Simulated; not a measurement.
**NbAs2: how settings move the results**

The task, for NbAs2: see how the occupation rule and width moves the results.

Method: DFT PBE, scalar-relativistic, plane waves, PAW.

1 further run of the same task is left out (for a known fault of the program).

## 1. The structure to begin with

Symmetry: C2/m, No. 12, monoclinic system. The conventional cell has a = 9.368 Å, b = 3.396 Å, c = 7.799 Å, α = 90.00°, β = 119.42°, γ = 90.00°. Nb (site symmetry m) has 8 As at 2.66 to 2.74 Å and 1 Nb at 3.04 Å as nearest neighbours. As (site symmetry m) has 5 Nb at 2.70 to 2.74 Å as nearest neighbours. As (site symmetry m) has 1 As at 2.44 Å and 3 Nb at 2.66 to 2.67 Å as nearest neighbours.

Structure file:

```
CELL_PARAMETERS angstrom
4.68400 -1.69800 0.00000
4.68400 1.69800 0.00000
-3.83093 0.00000 6.79326
ATOMIC_POSITIONS crystal
Nb 0.15740 0.15740 0.19650
Nb 0.84260 0.84260 0.80350
As 0.40590 0.40590 0.10840
As 0.59410 0.59410 0.89160
As 0.86000 0.86000 0.47200
As 0.14000 0.14000 0.52800
```

Source of the structure: the Crystallography Open Database. It is taken as it stands there.

## 2. The base input

input.yaml

```yaml
crystal:
  lattice:
    - [4.684, -1.698, 0.0]
    - [4.684, 1.698, 0.0]
    - [-3.83093, 0.0, 6.79326]
  atoms:
    - { symbol: Nb, position: [0.1574, 0.1574, 0.1965] }
    - { symbol: Nb, position: [0.8426, 0.8426, 0.8035] }
    - { symbol: As, position: [0.4059, 0.4059, 0.1084] }
    - { symbol: As, position: [0.5941, 0.5941, 0.8916] }
    - { symbol: As, position: [0.86, 0.86, 0.472] }
    - { symbol: As, position: [0.14, 0.14, 0.528] }
basis:
  ecutwfc: 420
kpoints:
  mp_grid: { grid: [12, 12, 6] }
hamiltonian:
  xc: pbe
scf:
  occupations: { method: gaussian, width: 0.1 }
output:
  forces: true
  stress: true
  eigenvalues: true
  populations: true
  write_density: true
  write_potential: true
  elf: true
  volumetric_format: npy
```

It was run beforehand and gave: -4755.3866 eV/atom at zero smearing, pressure 2.69 GPa, largest force 0.135 eV/Å, no gap on the mesh, in 8 SCF cycles and 1.7 min.

## 3. Occupation rule and width set to Gaussian 0.01 eV

Edit input.yaml of step 2 so:

```diff
@@ -19,3 +19,3 @@
 scf:
-  occupations: { method: gaussian, width: 0.1 }
+  occupations: { method: gaussian, width: 0.01 }
 output:
@@ -24,6 +24 @@
   eigenvalues: true
-  populations: true
-  write_density: true
-  write_potential: true
-  elf: true
-  volumetric_format: npy
```

Launch:

```bash
> dft run input.yaml --threads 1 --pin off --max-ram 2560MiB --backend cpu --events-out ev --progress --plain --runs-dir out
```

Output (excerpt; [...] marks lines left out):

```text
Warning: RAYON_NUM_THREADS=1 ignored (pool sized by the plan → 1); use --threads N
[...]
Pseudopotentials: kind: paw
Pseudopotential: Nb, paw, valence charge 13, recommended cutoff 420 eV (normal), Nb.paw
Pseudopotential: As, paw, valence charge 15, recommended cutoff 420 eV (normal), As.paw
Functional definition: PBE
[...]
Crystal: 6 atoms, lattice volume = 108.059 Å³
Basis set: ecut = 420 eV, 2131 PW (Γ), exchange–correlation on 72×72×108 points (8 copies of the dense FFT grid, shifted against one another)
Bands: 52, of which v1, the nominal top of the filled ones, is band 43 counted from 1 (42 counted from 0)
Symmetry: 4 space group operations
Space group: C2/m (ITA 12), of the structure as read, at distance tolerance 4.8e-5 Å
k-points: 242 of 864
[...]
SCF iter   1: F=—  HF=-28532.313691 eV  |F-HF|=—  |Δ(HF+E_count)|=         —  Δρ=4.81e-3  dr2=1.12e-2  ethr=1.77e-3  ⟨swp⟩=6.1  Hψ=46392  notcnv=0
[...]
SCF iter   7: F=-28532.319559 eV  HF=-28532.319559 eV  |F-HF|=4.61e-8  |Δ(HF+E_count)|=   3.31e-8  Δρ=4.01e-6  dr2=1.74e-8  ethr=1.16e-10  ⟨swp⟩=4.6  Hψ=46236  notcnv=0
[...]
SCF converged after 7 iterations
Free energy (F): -28532.319559 eV
[...]
E sigma→0 (E₀):  -28532.319546 eV
Entropy (-TS):   -0.000026 eV (-0.004 meV/atom)
Fermi energy:    14.640465 eV
[...]
--- Forces (eV/Å), atoms counted from 1 ---
  atom   1  Nb     0.02538282     0.00000000    -0.08017224
  atom   2  Nb    -0.02538282     0.00000000     0.08017224
  atom   3  As    -0.03229475     0.00000000    -0.01569637
  atom   4  As     0.03229475     0.00000000     0.01569637
  atom   5  As    -0.12330669     0.00000000    -0.04486559
  atom   6  As     0.12330669     0.00000000     0.04486559
[...]
--- Stress (GPa, compression-positive) ---
        3.269210      -0.000000      -0.095257
       -0.000000       1.952422      -0.000000
       -0.095257      -0.000000       2.853629
  P = ⅓ Tr σ = 2.6918 GPa (26.918 kbar)
--- Band table (eV; the first three rows and the last of 242) ---
[...]
```

It took 68 s on 1 thread of Intel Xeon at 2.70GHz, shared host; peak memory 1.1 GiB.

Read-out: -4755.3866 eV/atom at zero smearing, pressure 2.69 GPa, largest force 0.131 eV/Å and no gap on the mesh.

## 4. Occupation rule and width: Gaussian 0.02 eV

Edit input.yaml of step 3 so:

```diff
@@ -19,3 +19,3 @@
 scf:
-  occupations: { method: gaussian, width: 0.01 }
+  occupations: { method: gaussian, width: 0.02 }
 output:
```

Launch:

```bash
> dft run input.yaml --threads 1 --pin off --max-ram 2560MiB --backend cpu --events-out ev --progress --plain --runs-dir out
```

Output (excerpt; [...] marks lines left out):

```text
[...]
SCF converged after 7 iterations
Free energy (F): -28532.319593 eV
[...]
E sigma→0 (E₀):  -28532.319545 eV
Entropy (-TS):   -0.000096 eV (-0.016 meV/atom)
Fermi energy:    14.634492 eV
[...]
--- Forces (eV/Å), atoms counted from 1 ---
  atom   1  Nb     0.02513162     0.00000000    -0.08097656
  atom   2  Nb    -0.02513162     0.00000000     0.08097656
  atom   3  As    -0.03268827     0.00000000    -0.01588499
  atom   4  As     0.03268827     0.00000000     0.01588499
  atom   5  As    -0.12299268     0.00000000    -0.04469057
  atom   6  As     0.12299268     0.00000000     0.04469057
[...]
--- Stress (GPa, compression-positive) ---
        3.274649      -0.000000      -0.095578
       -0.000000       1.948809      -0.000000
       -0.095579      -0.000000       2.852373
  P = ⅓ Tr σ = 2.6919 GPa (26.919 kbar)
--- Band table (eV; the first three rows and the last of 242) ---
[...]
```

It took 61 s on 1 thread of Intel Xeon at 2.70GHz, shared host; peak memory 1.1 GiB.

Result: -4755.3866 eV/atom at zero smearing, pressure 2.69 GPa, largest force 0.131 eV/Å and no gap on the mesh.

## 5. Occupation rule and width set to Gaussian 0.3 eV

Edit input.yaml of step 4 so:

```diff
@@ -19,3 +19,3 @@
 scf:
-  occupations: { method: gaussian, width: 0.02 }
+  occupations: { method: gaussian, width: 0.3 }
 output:
```

Launch:

```bash
> dft run input.yaml --threads 1 --pin off --max-ram 2560MiB --backend cpu --events-out ev --progress --plain --runs-dir out
```

Output (excerpt; [...] marks lines left out):

```text
Warning: RAYON_NUM_THREADS=1 ignored (pool sized by the plan → 1); use --threads N
[...]
[... 4 set-up lines as earlier in the session ...]
[...]
Crystal: 6 atoms, lattice volume = 108.059 Å³
Basis set: ecut = 420 eV, 2131 PW (Γ), exchange–correlation on 72×72×108 points (8 copies of the dense FFT grid, shifted against one another)
Bands: 52, of which v1, the nominal top of the filled ones, is band 43 counted from 1 (42 counted from 0)
[... 2 set-up lines as earlier in the session ...]
k-points: 242 of 864
[...]
SCF iter   1: F=—  HF=-28532.328074 eV  |F-HF|=—  |Δ(HF+E_count)|=         —  Δρ=4.71e-3  dr2=1.05e-2  ethr=1.77e-3  ⟨swp⟩=5.3  Hψ=43110  notcnv=0
[...]
SCF iter   8: F=-28532.334063 eV  HF=-28532.334063 eV  |F-HF|=6.38e-9  |Δ(HF+E_count)|=   9.62e-8  Δρ=3.40e-6  dr2=1.71e-8  ethr=1.16e-10  ⟨swp⟩=4.0  Hψ=43926  notcnv=0
[...]
SCF converged after 8 iterations
Free energy (F): -28532.334063 eV
[...]
E sigma→0 (E₀):  -28532.316588 eV
Entropy (-TS):   -0.034951 eV (-5.825 meV/atom)
Fermi energy:    14.667928 eV
[...]
--- Forces (eV/Å), atoms counted from 1 ---
  atom   1  Nb     0.03948958     0.00000000    -0.07467693
  atom   2  Nb    -0.03948958     0.00000000     0.07467693
  atom   3  As    -0.04275209     0.00000000    -0.01546161
  atom   4  As     0.04275209     0.00000000     0.01546161
  atom   5  As    -0.13865675     0.00000000    -0.04746108
  atom   6  As     0.13865675     0.00000000     0.04746108
[...]
--- Stress (GPa, compression-positive) ---
        3.358267      -0.000000      -0.054889
       -0.000000       1.929912      -0.000000
       -0.054890      -0.000000       2.864489
  P = ⅓ Tr σ = 2.7176 GPa (27.176 kbar)
--- Band table (eV; the first three rows and the last of 242) ---
[...]
```

Run time: 71 s. Hardware: 1 thread of Intel Xeon at 2.70GHz, shared host; peak memory 1.1 GiB.

Read-out: -4755.3861 eV/atom at zero smearing, pressure 2.72 GPa, largest force 0.147 eV/Å and no gap on the mesh.

## 6. Occupation rule and width: Gaussian 0.5 eV

Edit input.yaml of step 5 so:

```diff
@@ -19,3 +19,3 @@
 scf:
-  occupations: { method: gaussian, width: 0.3 }
+  occupations: { method: gaussian, width: 0.5 }
 output:
```

Launch:

```bash
> dft run input.yaml --threads 1 --pin off --max-ram 2560MiB --backend cpu --events-out ev --progress --plain --runs-dir out
```

Output (excerpt; [...] marks lines left out):

```text
Warning: RAYON_NUM_THREADS=1 ignored (pool sized by the plan → 1); use --threads N
band count auto-derived: 53 (N_el = 86.0; filled up to band 43; 52 by the electrons, moments and atoms)
[...]
[... 4 set-up lines as earlier in the session ...]
[...]
Crystal: 6 atoms, lattice volume = 108.059 Å³
Basis set: ecut = 420 eV, 2131 PW (Γ), exchange–correlation on 72×72×108 points (8 copies of the dense FFT grid, shifted against one another)
Bands: 53, of which v1, the nominal top of the filled ones, is band 43 counted from 1 (42 counted from 0)
[... 2 set-up lines as earlier in the session ...]
k-points: 242 of 864
[...]
SCF iter   8: F=-28532.374108 eV  HF=-28532.374108 eV  |F-HF|=3.48e-9  |Δ(HF+E_count)|=   9.62e-8  Δρ=3.24e-6  dr2=1.46e-8  ethr=1.16e-10  ⟨swp⟩=4.0  Hψ=44197  notcnv=0
[...]
SCF converged after 8 iterations
Free energy (F): -28532.374108 eV
[...]
E sigma→0 (E₀):  -28532.298722 eV
Entropy (-TS):   -0.150772 eV (-25.129 meV/atom)
Fermi energy:    14.679334 eV
[...]
--- Forces (eV/Å), atoms counted from 1 ---
  atom   1  Nb     0.05280167     0.00000000    -0.05188077
  atom   2  Nb    -0.05280167     0.00000000     0.05188077
  atom   3  As    -0.04740942     0.00000000    -0.00579649
  atom   4  As     0.04740942     0.00000000     0.00579649
  atom   5  As    -0.15419332     0.00000000    -0.05969691
  atom   6  As     0.15419332     0.00000000     0.05969691
[...]
--- Stress (GPa, compression-positive) ---
        3.435032      -0.000000      -0.004005
       -0.000000       2.003366      -0.000000
       -0.004006      -0.000000       2.997929
  P = ⅓ Tr σ = 2.8121 GPa (28.121 kbar)
--- Band table (eV; the first three rows and the last of 242) ---
[...]
```

Run time: 100 s. Hardware: 1 thread of Intel Xeon at 2.70GHz, shared host; peak memory 1.1 GiB.

This run gives -4755.3831 eV/atom at zero smearing, pressure 2.81 GPa, largest force 0.165 eV/Å and no gap on the mesh.

## 7. Occupation rule and width set to Fermi–Dirac 0.1 eV

Edit input.yaml of step 6 so:

```diff
@@ -19,3 +19,3 @@
 scf:
-  occupations: { method: gaussian, width: 0.5 }
+  occupations: { method: fermi_dirac, width: 0.1 }
 output:
```

Launch:

```bash
> dft run input.yaml --threads 1 --pin off --max-ram 2560MiB --backend cpu --events-out ev --progress --plain --runs-dir out
```

Output (excerpt; [...] marks lines left out):

```text
[...]
SCF converged after 8 iterations
Free energy (F): -28532.330266 eV
[...]
E sigma→0 (E₀):  -28532.317477 eV
Entropy (-TS):   -0.025577 eV (-4.263 meV/atom)
Fermi energy:    14.662274 eV
[...]
--- Forces (eV/Å), atoms counted from 1 ---
  atom   1  Nb     0.03406338     0.00000000    -0.07712117
  atom   2  Nb    -0.03406338     0.00000000     0.07712117
  atom   3  As    -0.03988165     0.00000000    -0.01541689
  atom   4  As     0.03988165     0.00000000     0.01541689
  atom   5  As    -0.13605031     0.00000000    -0.04550280
  atom   6  As     0.13605031     0.00000000     0.04550280
[...]
--- Stress (GPa, compression-positive) ---
        3.337884      -0.000000      -0.063502
       -0.000000       1.933982      -0.000000
       -0.063503      -0.000000       2.861024
  P = ⅓ Tr σ = 2.7110 GPa (27.110 kbar)
--- Band table (eV; the first three rows and the last of 242) ---
[...]
```

Run time: 85 s. Hardware: 1 thread of Intel Xeon at 2.70GHz, shared host; peak memory 1.1 GiB.

Read-out: -4755.3862 eV/atom at zero smearing, pressure 2.71 GPa, largest force 0.143 eV/Å and no gap on the mesh.

## 8. Occupation rule and width: Fermi–Dirac 0.3 eV

Edit input.yaml of step 7 so:

```diff
@@ -19,3 +19,3 @@
 scf:
-  occupations: { method: fermi_dirac, width: 0.1 }
+  occupations: { method: fermi_dirac, width: 0.3 }
 output:
```

Launch:

```bash
> dft run input.yaml --threads 1 --pin off --max-ram 2560MiB --backend cpu --events-out ev --progress --plain --runs-dir out
```

Output (excerpt; [...] marks lines left out):

```text
[...]
SCF converged after 8 iterations
Free energy (F): -28532.524964 eV
[...]
E sigma→0 (E₀):  -28532.235209 eV
Entropy (-TS):   -0.579510 eV (-96.585 meV/atom)
Fermi energy:    14.699590 eV
[...]
--- Forces (eV/Å), atoms counted from 1 ---
  atom   1  Nb     0.05065274     0.00000000    -0.01963952
  atom   2  Nb    -0.05065274     0.00000000     0.01963952
  atom   3  As    -0.04221489     0.00000000     0.01659360
  atom   4  As     0.04221489     0.00000000    -0.01659360
  atom   5  As    -0.17917455     0.00000000    -0.07291345
  atom   6  As     0.17917455     0.00000000     0.07291345
[...]
--- Stress (GPa, compression-positive) ---
        3.703801      -0.000000       0.070571
       -0.000000       2.436697      -0.000000
        0.070570      -0.000000       3.524316
  P = ⅓ Tr σ = 3.2216 GPa (32.216 kbar)
--- Band table (eV; the first three rows and the last of 242) ---
[...]
```

It took 73 s on 1 thread of Intel Xeon at 2.70GHz, shared host; peak memory 1.1 GiB.

Read-out: -4755.3725 eV/atom at zero smearing, pressure 3.22 GPa, largest force 0.193 eV/Å and no gap on the mesh.

(Part 1 of 2 ends here.)
